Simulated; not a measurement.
# V3Pt: a listed cell, distorted in several ways

Aim: see how energy, forces, stress and gap of V3Pt answer to swapped elements, distortions that keep the symmetry. Nothing is relaxed unless a step says so.

Computed with an electronic-structure code (DFT PBEsol, scalar-relativistic, plane waves, PAW, unless a step's input says otherwise).

## 1. The starting structure

The structure is cubic, space group Pm-3m (No. 221). Conventional cell: a = 3.918 Å, b = 3.918 Å, c = 3.918 Å, α = 90.00°, β = 90.00°, γ = 90.00°. V (site symmetry 4/mmm) is surrounded by 8 V at 2.77 Å and 4 Pt at 2.77 Å. Pt (site symmetry m-3m) is surrounded by 12 V at 2.77 Å.

Coordinates:

```xyz
4
Lattice="3.9180 0.0000 0.0000 0.0000 3.9180 0.0000 0.0000 0.0000 3.9180" Properties=species:S:1:pos:R:3 pbc="T T T"
V     0.0000    1.9590    1.9590
V     1.9590    0.0000    1.9590
V     1.9590    1.9590    0.0000
Pt    0.0000    0.0000    0.0000
```

The structure comes from the Crystallography Open Database.

## 2. Substitution of an element, cell strained: Pt → Os, first probe

Against the listed cell: Os takes all sites of Pt, and lengths are scaled by 1.008 as a first guess of the size; strain xx, yy, zz, yz, xz, xy = -1.5, -1.5, -1.5, +0.0, +0.0, +0.0 %.

The input, input.yaml:

```yaml
crystal:
  lattice:
    - [3.8909952212, 0.0, 0.0]
    - [0.0, 3.8909952212, 0.0]
    - [0.0, 0.0, 3.8909952212]
  atoms:
    - { symbol: V, position: [0.0, 0.5, 0.5], spin: 2.0 }
    - { symbol: V, position: [0.5, 0.0, 0.5], spin: 2.0 }
    - { symbol: V, position: [0.5, 0.5, 0.0], spin: 2.0 }
    - { symbol: Os, position: [0.0, 0.0, 0.0] }
basis:
  ecutwfc: 420
kpoints:
  mp_grid: { grid: [6, 6, 6] }
hamiltonian:
  xc: pbesol
scf:
  occupations: { method: gaussian, width: 0.1 }
  lower_state_search: "off"
output:
  forces: true
  stress: true
  eigenvalues: true
  populations: true
magnetization:
  spin_polarized: true
```

Log:

```text
[... 48 lines left out ...]
SCF 1 converged in 17 iterations: F = -19906.371711 eV  dr2 = 6.76e-10
SCF converged after 17 iterations
Magnetization: 1.0865 μB (28.0433 up, 26.9567 down)
Absolute magnetization: 1.1012 μB (∫|ρ↑−ρ↓|, with the PAW one-centre terms)
Spin contamination: 0.0112 ħ² per cell (⟨S²⟩ above its minimum at these occupations)
Per-site moments (μB) at R_I (Å): [(0.3209432354216341, 1.1349315064209253), (0.3209432354216342, 1.1349315064209253), (0.3209432354216339, 1.1349315064209253), (-0.004019642249614028, 1.1349315064209253)]
Free energy (F): -19906.371711 eV
Harris-Foulkes:  -19906.371711 eV  (|F-HF|=4.37e-10)
Internal energy: -19906.334204 eV  (E = F + TS)
E sigma→0 (E₀):  -19906.352957 eV
Entropy (-TS):   -0.037507 eV (-9.377 meV/atom)
Fermi energy:    17.168658 eV
--- Per-component energies (eV) ---
  E_band       = -611.627917
  E_kinetic    = 1559.974932
  E_local      = -3741.229477  (includes V_loc(G=0)·N_el)
  E_nonlocal   = -133.522568
  E_hartree    = 1637.626245
  E_xc         = -650.151046
  E_vxc        = -773.639653  (∫ρ·V_xc dr)
  E_paw        = -12135.738853  (= ΣΔE_a)
  E_vpaw       = -798.465567  (= ΣTr[D̂ρ^β])
  E_aug_tail   = 0.000749  (compensation charges beyond the density's cutoff)
  E_ewald      = -6443.991155
  E_core_change = 0.696970  (= ΣΔE_core)
  E_smearing   = -0.037507  (= −TS)
  E_closure    = 0.000000  (closes the sum)
  Σ components = -19906.371711   (vs F -19906.371711, Δ=0.00e0)
--- Forces (eV/Å), atoms counted from 1 ---
  atom   1  V      0.00000000    -0.00000000    -0.00000000
  atom   2  V      0.00000000    -0.00000000    -0.00000000
  atom   3  V      0.00000000     0.00000000    -0.00000000
  atom   4  Os    -0.00000000     0.00000000     0.00000000
  max |Σ_I F_I| component: 2.31e-28 eV/Å
--- Stress (GPa, compression-positive) ---
      -18.038686       0.000000       0.000000
        0.000000     -18.038686       0.000000
        0.000000       0.000000     -18.038686
  P = ⅓ Tr σ = -18.0387 GPa (-180.387 kbar)
--- Band table (eV; the first three rows and the last of 40) ---
  k-point 0 ↑: bands = ["-68.4944", "-46.8900", "-46.7606", "-46.7606", "-27.8884", "-27.8884", "-27.8884", "-20.9725", "-20.9725", "-20.9725", "-20.7222", "-20.7222", "-20.7222", "-20.5182", "-20.5182", "-20.5182", "9.5099", "12.5692", "12.5692", "13.6088", "13.6088", "13.6088", "13.6543", "16.7756", "16.7756", "16.7756", "18.5583", "18.5583", "19.7086", "19.8731", "19.8731", "20.0818", "20.0818", "20.0818", "20.1201", "20.1201", "20.1201"]
  k-point 1 ↑: bands = ["-68.4944", "-46.8824", "-46.7682", "-46.7605", "-27.8885", "-27.8875", "-27.8875", "-20.9569", "-20.9569", "-20.9482", "-20.7280", "-20.7280", "-20.7248", "-20.5517", "-20.5307", "-20.5307", "9.8509", "12.7683", "12.7723", "13.7435", "13.7936", "13.7936", "13.8247", "16.5532", "16.9074", "16.9074", "18.3029", "18.4161", "18.4161", "18.6332", "19.1017", "19.4466", "19.5301", "19.7346", "19.8281", "19.8281", "20.0825"]
  k-point 2 ↑: bands = ["-68.4943", "-46.8629", "-46.7879", "-46.7602", "-27.8887", "-27.8857", "-27.8857", "-20.9199", "-20.9199", "-20.8809", "-20.7443", "-20.7443", "-20.7299", "-20.6375", "-20.5570", "-20.5570", "10.7653", "13.0377", "13.2295", "14.0924", "14.3132", "14.3132", "14.3313", "16.0350", "16.7763", "16.7763", "17.2600", "17.4902", "17.4902", "17.8345", "18.7301", "18.7334", "18.8774", "19.0141", "19.0141", "19.4858", "20.0838"]
  k-point 19 ↓: bands = ["-68.4954", "-46.4937", "-46.4937", "-46.4937", "-27.9013", "-27.9013", "-27.9013", "-20.7988", "-20.6431", "-20.6431", "-20.6431", "-20.2619", "-20.2619", "-20.2619", "-20.2044", "-20.2044", "12.9440", "12.9908", "12.9908", "12.9908", "15.7964", "15.7964", "16.8606", "16.8606", "16.8606", "17.3049", "17.3049", "17.3049", "17.7706", "17.7706", "17.7706", "17.8690", "20.0508", "20.0508", "20.1294", "20.1294", "20.1294"]
--- Löwdin populations: 4 sites ---
  site symbol       q [e]    m [muB]
     0      V     12.7734     0.3603
     1      V     12.7734     0.3603
     2      V     12.7734     0.3603
     3     Os     16.0124    -0.0161
  spilling = 0.012134 (of n_electrons = 55.000000)
```

Run time: 9.5 s. Hardware: 1 thread of an Arm CPU, shared host; peak memory 0.37 GiB.

Per atom:

| atom | moment in the atom's sphere (μB) | Löwdin electrons |
| --- | --- | --- |
| V1 | 0.32 | 12.77 |
| V2 | 0.32 | 12.77 |
| V3 | 0.32 | 12.77 |
| Os4 | 0.00 | 16.01 |

The Löwdin counts miss 0.67 of the 55 electrons, which the atomic orbitals do not span, so they are no charges.

## 3. One element swapped, cell strained: Pt → Os

The input, input.yaml:

```yaml
crystal:
  lattice:
    - [3.8909952212, 0.0, 0.0]
    - [0.0, 3.8909952212, 0.0]
    - [0.0, 0.0, 3.8909952212]
  atoms:
    - { symbol: V, position: [0.0, 0.5, 0.5], spin: 0.35 }
    - { symbol: V, position: [0.5, 0.0, 0.5], spin: 0.35 }
    - { symbol: V, position: [0.5, 0.5, 0.0], spin: 0.35 }
    - { symbol: Os, position: [0.0, 0.0, 0.0] }
basis:
  ecutwfc: 420
kpoints:
  mp_grid: { grid: [12, 12, 12] }
hamiltonian:
  xc: pbesol
scf:
  occupations: { method: gaussian, width: 0.1 }
output:
  forces: true
  stress: true
  eigenvalues: true
  populations: true
magnetization:
  spin_polarized: true
```

Log:

```text
Warning: RAYON_NUM_THREADS=1 ignored (pool sized by the plan → 1); use --threads N
Engine: dft, aarch64-unknown-linux-gnu
Pseudopotentials: kind: paw
Pseudopotential: V, paw, valence charge 13, recommended cutoff 420 eV (normal), V.paw
Pseudopotential: Os, paw, valence charge 16, recommended cutoff 420 eV (normal), Os.paw
Functional definition: PBEsol
  exchange = pbesol_x
  correlation = pbesol_c
Crystal: 4 atoms, lattice volume = 58.909 Å³
Basis set: ecut = 420 eV, 1189 PW (Γ), exchange–correlation on 54×54×54 points (8 copies of the dense FFT grid, shifted against one another)
Bands: 34, of which v1, the nominal top of the filled ones, is band 28 counted from 1 (27 counted from 0)
Symmetry: 48 space group operations
Space group: Pm-3m (ITA 221), of the structure as read, at distance tolerance 3.9e-5 Å
Magnetic group: BNS 221.92 (UNI 1594), of the structure as read, at distance tolerance 3.9e-5 Å
k-points: 84 of 1728
Non-local potential: V, projectors of the file, l = 0: 3, l = 1: 2, l = 2: 3, l = 3: 1
Non-local potential: Os, projectors of the file, l = 0: 3, l = 1: 2, l = 2: 2, l = 3: 1
PAW form: soft (Blöchl's): semilocal exchange-correlation on the pseudo side does not see the compensation charge
PAW frozen core: V, regenerated for the run's functional, and the local potential with it (the file was generated under x = pbe(κ = 0.804, μ = 0.2195149727645171), c = pbe(β = 0.06672455060314922))
PAW frozen core: Os, regenerated for the run's functional, and the local potential with it (the file was generated under x = pbe(κ = 0.804, μ = 0.2195149727645171), c = pbe(β = 0.06672455060314922))
PAW one-centre angular grid: V, 590 points (default); XC on 64 Gauss nodes
PAW one-centre angular grid: Os, 590 points (default); XC on 64 Gauss nodes
Initial density: superposition of atomic densities (chi_scale 0.1, normalization cell, long waves kept (reshape's long-wave potential 0.00 eV rms))
Starting moments: Σ|m| = 1.05 μB on 3 of 4 sites
Initial wavefunctions: pseudopotential atomic-orbital guess
Functional: x = pbesol(κ = 0.804, μ = 0.12345679012345678), c = pbesol(β = 0.046)
SCF iter   1: F=—  HF=-19907.152535 eV  |F-HF|=—  |Δ(HF+E_count)|=         —  Δρ=5.46e-2 (↑5.46e-2 ↓5.01e-2)  dr2=1.04e1  dr2_m=1.21e-1  M=0.225 μB ∫|m|=0.385 μB  β_m=0.30  ethr=3.10e-3  ⟨swp⟩=3.2  Hψ=16921  notcnv=0
Mixer restart at iter 1: flushing history
preconditioner: auto → Kerker (q_TF=auto, 2.697 Å⁻¹)  [metal: Δε(μ)=0.004 eV  Ē_g=4.008 eV  σ=0.100 eV  W_gap=0.02  n_scr=18 (ndim 8)  ℏωp=23.2 eV  f_vac=0.000  D(μ)=5.28/eV (n_scr^D=80)]
spin=Collinear: Kerker preconditioning applied to the charge; magnetization (m = ρ↑ − ρ↓) channel mixes plain (no charge-response kernel on spin).
SCF iter   2: F=—  HF=-19906.887035 eV  |F-HF|=—  |Δ(HF+E_count)|=   2.65e-1  Δρ=3.23e-2 (↑3.23e-2 ↓2.44e-2)  dr2=2.25e0  dr2_m=5.28e-2  M=0.307 μB ∫|m|=0.395 μB  β_m=0.43  ethr=3.10e-3  ⟨swp⟩=2.0  Hψ=9762  notcnv=0  defer=179
SCF iter   3: F=—  HF=-19906.249117 eV  |F-HF|=—  |Δ(HF+E_count)|=   6.38e-1  Δρ=9.22e-3 (↑8.69e-3 ↓9.22e-3)  dr2=1.79e-1  dr2_m=8.42e-3  M=0.329 μB ∫|m|=0.379 μB  β_m=0.46  ethr=3.10e-3  ⟨swp⟩=2.1  Hψ=8447  notcnv=0  defer=179
SCF iter   4: F=—  HF=-19906.342010 eV  |F-HF|=—  |Δ(HF+E_count)|=   9.29e-2  Δρ=5.08e-3 (↑3.81e-3 ↓5.08e-3)  dr2=3.77e-2  dr2_m=2.21e-3  M=0.312 μB ∫|m|=0.345 μB  β_m=0.73  ethr=3.25e-4  ⟨swp⟩=2.1  Hψ=8484  notcnv=0  defer=183
SCF iter   5: F=—  HF=-19906.377517 eV  |F-HF|=—  |Δ(HF+E_count)|=   3.55e-2  Δρ=1.64e-3 (↑8.30e-4 ↓1.64e-3)  dr2=7.30e-3  dr2_m=1.93e-4  M=0.274 μB ∫|m|=0.285 μB  β_m=0.87  ethr=6.86e-5  ⟨swp⟩=2.1  Hψ=8584  notcnv=0  defer=183
SCF iter   6: F=—  HF=-19906.376276 eV  |F-HF|=—  |Δ(HF+E_count)|=   1.24e-3  Δρ=9.58e-4 (↑9.58e-4 ↓4.94e-4)  dr2=1.63e-3  dr2_m=7.25e-5  M=0.251 μB ∫|m|=0.255 μB  β_m=0.93  ethr=1.33e-5  ⟨swp⟩=2.0  Hψ=7680  notcnv=0  defer=183
SCF iter   7: F=—  HF=-19906.376462 eV  |F-HF|=—  |Δ(HF+E_count)|=   1.86e-4  Δρ=5.45e-4 (↑5.45e-4 ↓3.17e-4)  dr2=4.29e-5  dr2_m=9.51e-5  M=0.223 μB ∫|m|=0.226 μB  β_m=0.97  ethr=2.96e-6  ⟨swp⟩=2.0  Hψ=7239  notcnv=0  defer=183
SCF iter   8: F=—  HF=-19906.376590 eV  |F-HF|=—  |Δ(HF+E_count)|=   1.28e-4  Δρ=5.32e-4 (↑5.32e-4 ↓3.10e-4)  dr2=4.99e-4  dr2_m=4.76e-5  M=0.181 μB ∫|m|=0.183 μB  β_m=0.97  ethr=7.81e-8  ⟨swp⟩=2.0  Hψ=10458  notcnv=0  defer=183
SCF iter   9: F=—  HF=-19906.376579 eV  |F-HF|=—  |Δ(HF+E_count)|=   1.11e-5  Δρ=2.06e-4 (↑1.49e-4 ↓2.06e-4)  dr2=1.25e-4  dr2_m=2.06e-6  M=0.053 μB ∫|m|=0.053 μB  β_m=0.98  ethr=7.81e-8  ⟨swp⟩=2.5  Hψ=10690  notcnv=0  defer=183
SCF iter  10: F=—  HF=-19906.376599 eV  |F-HF|=—  |Δ(HF+E_count)|=   1.99e-5  Δρ=1.36e-4 (↑9.19e-5 ↓1.36e-4)  dr2=5.27e-5  dr2_m=1.03e-6  M=0.037 μB ∫|m|=0.037 μB  β_m=0.99  ethr=7.81e-8  ⟨swp⟩=1.9  Hψ=6871  notcnv=0  defer=183
SCF iter  11: F=—  HF=-19906.376596 eV  |F-HF|=—  |Δ(HF+E_count)|=   3.08e-6  Δρ=3.49e-5 (↑1.87e-5 ↓3.49e-5)  dr2=7.14e-7  dr2_m=3.28e-7  M=0.018 μB ∫|m|=0.018 μB  β_m=1.00  ethr=7.81e-8  ⟨swp⟩=1.6  Hψ=6724  notcnv=0  defer=183
SCF iter  12: F=—  HF=-19906.376596 eV  |F-HF|=—  |Δ(HF+E_count)|=   4.12e-7  Δρ=5.30e-6 (↑5.30e-6 ↓4.78e-6)  dr2=3.49e-9  dr2_m=1.30e-8  M=0.003 μB ∫|m|=0.003 μB  β_m=1.00  ethr=1.30e-9  ⟨swp⟩=2.1  Hψ=10343  notcnv=0  defer=183
SCF iter  13: F=—  HF=-19906.376596 eV  |F-HF|=—  |Δ(HF+E_count)|=   2.20e-8  Δρ=1.33e-6 (↑1.02e-6 ↓1.33e-6)  dr2=2.22e-9  dr2_m=3.89e-10  M=0.001 μB ∫|m|=0.001 μB  β_m=1.00  ethr=6.34e-12  ⟨swp⟩=3.0  Hψ=12113  notcnv=0  defer=183
SCF iter  14: F=-19906.376596 eV  HF=-19906.376596 eV  |F-HF|=2.33e-10  |Δ(HF+E_count)|=  6.98e-10  Δρ=3.28e-7 (↑2.88e-7 ↓3.28e-7)  dr2=2.32e-10  dr2_m=7.58e-12  M=0.000 μB ∫|m|=0.000 μB  ethr=4.04e-12  ⟨swp⟩=5.1  Hψ=18774  notcnv=0
SCF 1 converged in 14 iterations: F = -19906.376596 eV  dr2 = 2.32e-10
WARN: the starting moments were not kept: the SCF closed with an absolute magnetisation of 4.0e-5 μB, where they sum to 1.05 μB in size (3 sites). That is at most 0.1 of that sum. Measured as dr2_m measures the in/out step, that magnetisation stands 3.0e-10 eV from none, at or under the dr2_threshold of 1.0e-7 eV: it is no larger than a step whose dr2_m would equal this threshold. The system may hold no moment; this SCF shows only that its start led to no more than that. To try another start: raise the starting moments (crystal.atoms[].spin, magnetization.per_species, magnetization.initial_magnetization, or on a non-collinear deck that types none of these the spinor_matrix: blocks that start its atoms; where the total moment is fixed, keep their sum and leave initial_magnetization as it is; typed ones take the place of any that the run laid by itself, positive ones on a crystal's lanthanoids without a Hubbard term where scf.initial_density.shell_occupations: [] is typed) or, if the notice of its spin-set hold's release reads "site moments contracting" or "site moments show no strong build", lengthen the hold (scf.mixing.spin_hold: { on: { confirm: 4 } }). Each may lead to a state that holds a moment. A second SCF, from the converged charge density, with the starting moments and any scf.initial_density.shell_occupations laid on it anew, would have followed, and was not run: the deck does not ask for one (magnetization.retry_lost_moments is false, the default). To let it run, set magnetization.retry_lost_moments: true and run the deck again, where that key's refused combinations let it; where memory then withholds it, that run's warning says so.
SCF converged after 14 iterations
Magnetization: 0.0000 μB (27.5000 up, 27.5000 down)
Absolute magnetization: 0.0000 μB (∫|ρ↑−ρ↓|, with the PAW one-centre terms)
Spin contamination: 0.0000 ħ² per cell (⟨S²⟩ above its minimum at these occupations)
Per-site moments (μB) at R_I (Å): [(1.0892951866826178e-5, 1.1349315064209253), (1.08929518665735e-5, 1.1349315064209253), (1.089295186669168e-5, 1.1349315064209253), (3.6266339049781883e-6, 1.1349315064209253)]
Free energy (F): -19906.376596 eV
Harris-Foulkes:  -19906.376596 eV  (|F-HF|=2.33e-10)
Internal energy: -19906.334660 eV  (E = F + TS)
E sigma→0 (E₀):  -19906.355628 eV
Entropy (-TS):   -0.041937 eV (-10.484 meV/atom)
Fermi energy:    17.165835 eV
--- Per-component energies (eV) ---
  E_band       = -611.456357
  E_kinetic    = 1560.063534
  E_local      = -3741.565318  (includes V_loc(G=0)·N_el)
  E_nonlocal   = -133.510516
  E_hartree    = 1637.828780
  E_xc         = -650.126105
  E_vxc        = -773.608144  (∫ρ·V_xc dr)
  E_paw        = -12135.731599  (= ΣΔE_a)
  E_vpaw       = -798.494845  (= ΣTr[D̂ρ^β])
  E_aug_tail   = 0.000749  (compensation charges beyond the density's cutoff)
  E_ewald      = -6443.991155
  E_core_change = 0.696970  (= ΣΔE_core)
  E_smearing   = -0.041937  (= −TS)
  E_closure    = 0.000000  (closes the sum)
  Σ components = -19906.376596   (vs F -19906.376596, Δ=0.00e0)
--- Forces (eV/Å), atoms counted from 1 ---
  atom   1  V      0.00000000    -0.00000000     0.00000000
  atom   2  V     -0.00000000    -0.00000000     0.00000000
  atom   3  V      0.00000000    -0.00000000     0.00000000
  atom   4  Os    -0.00000000     0.00000000     0.00000000
  max |Σ_I F_I| component: 8.89e-29 eV/Å
--- Stress (GPa, compression-positive) ---
      -18.504070      -0.000000       0.000000
        0.000000     -18.504070       0.000000
        0.000000      -0.000000     -18.504070
  P = ⅓ Tr σ = -18.5041 GPa (-185.041 kbar)
--- Band table (eV; the first three rows and the last of 168) ---
  k-point 0 ↑: bands = ["-68.4753", "-46.7392", "-46.6096", "-46.6096", "-27.8712", "-27.8712", "-27.8712", "-20.8237", "-20.8237", "-20.8237", "-20.5709", "-20.5709", "-20.5709", "-20.3695", "-20.3695", "-20.3695", "9.5657", "12.6366", "12.6366", "13.6741", "13.6741", "13.6741", "13.7328", "16.9030", "16.9030", "16.9030", "18.6871", "18.6871", "19.8927", "19.9723", "19.9723", "20.1840", "20.1840", "20.1840"]
  k-point 1 ↑: bands = ["-68.4753", "-46.7373", "-46.6116", "-46.6096", "-27.8712", "-27.8709", "-27.8709", "-20.8197", "-20.8197", "-20.8176", "-20.5723", "-20.5723", "-20.5716", "-20.3782", "-20.3728", "-20.3728", "9.6523", "12.6879", "12.6918", "13.7080", "13.7205", "13.7205", "13.7760", "16.8451", "16.9368", "16.9368", "18.6222", "18.7063", "19.3501", "19.3501", "19.8287", "19.8825", "19.8906", "19.9319"]
  k-point 2 ↑: bands = ["-68.4753", "-46.7317", "-46.6173", "-46.6095", "-27.8713", "-27.8703", "-27.8703", "-20.8081", "-20.8081", "-20.7993", "-20.5767", "-20.5767", "-20.5734", "-20.4032", "-20.3820", "-20.3820", "9.9064", "12.8339", "12.8402", "13.8067", "13.8580", "13.8580", "13.9032", "16.6814", "17.0325", "17.0325", "18.4253", "18.5115", "18.5115", "18.7625", "19.1719", "19.6101", "19.6276", "19.8544"]
  k-point 83 ↓: bands = ["-68.4750", "-46.6520", "-46.6520", "-46.6520", "-27.8821", "-27.8821", "-27.8821", "-20.9574", "-20.7986", "-20.7986", "-20.7986", "-20.4182", "-20.4182", "-20.4182", "-20.3644", "-20.3644", "12.8949", "12.9271", "12.9271", "12.9271", "15.7854", "15.7854", "16.7541", "16.7541", "16.7541", "17.1299", "17.1299", "17.1299", "17.7181", "17.7181", "17.7181", "17.7887", "19.9470", "19.9470"]
--- Löwdin populations: 4 sites ---
  site symbol       q [e]    m [muB]
     0      V     12.7729     0.0000
     1      V     12.7729     0.0000
     2      V     12.7729     0.0000
     3     Os     16.0237     0.0000
  spilling = 0.011954 (of n_electrons = 55.000000)
Error: SIGTERM received: cancelled ahead of the end of the searches for a lower state and the checks behind the self-consistent cycle: the result that stood is reported, with what was made of it, and may lie above the state on which the run would have ended. A resume of <dir> goes on from the state saved last, or from a result that was left at `state.next`, and makes the searches and checks that nothing else bars: give the resume the same folder of runs
Name the folder of runs with --runs-dir
```

It took 31 s on 1 thread of an Arm CPU, shared host.

The SCF converged, but the job hit its time limit in the analysis after it, so its record is incomplete and it isn't used below.

(Part 1 of 2 ends here.)
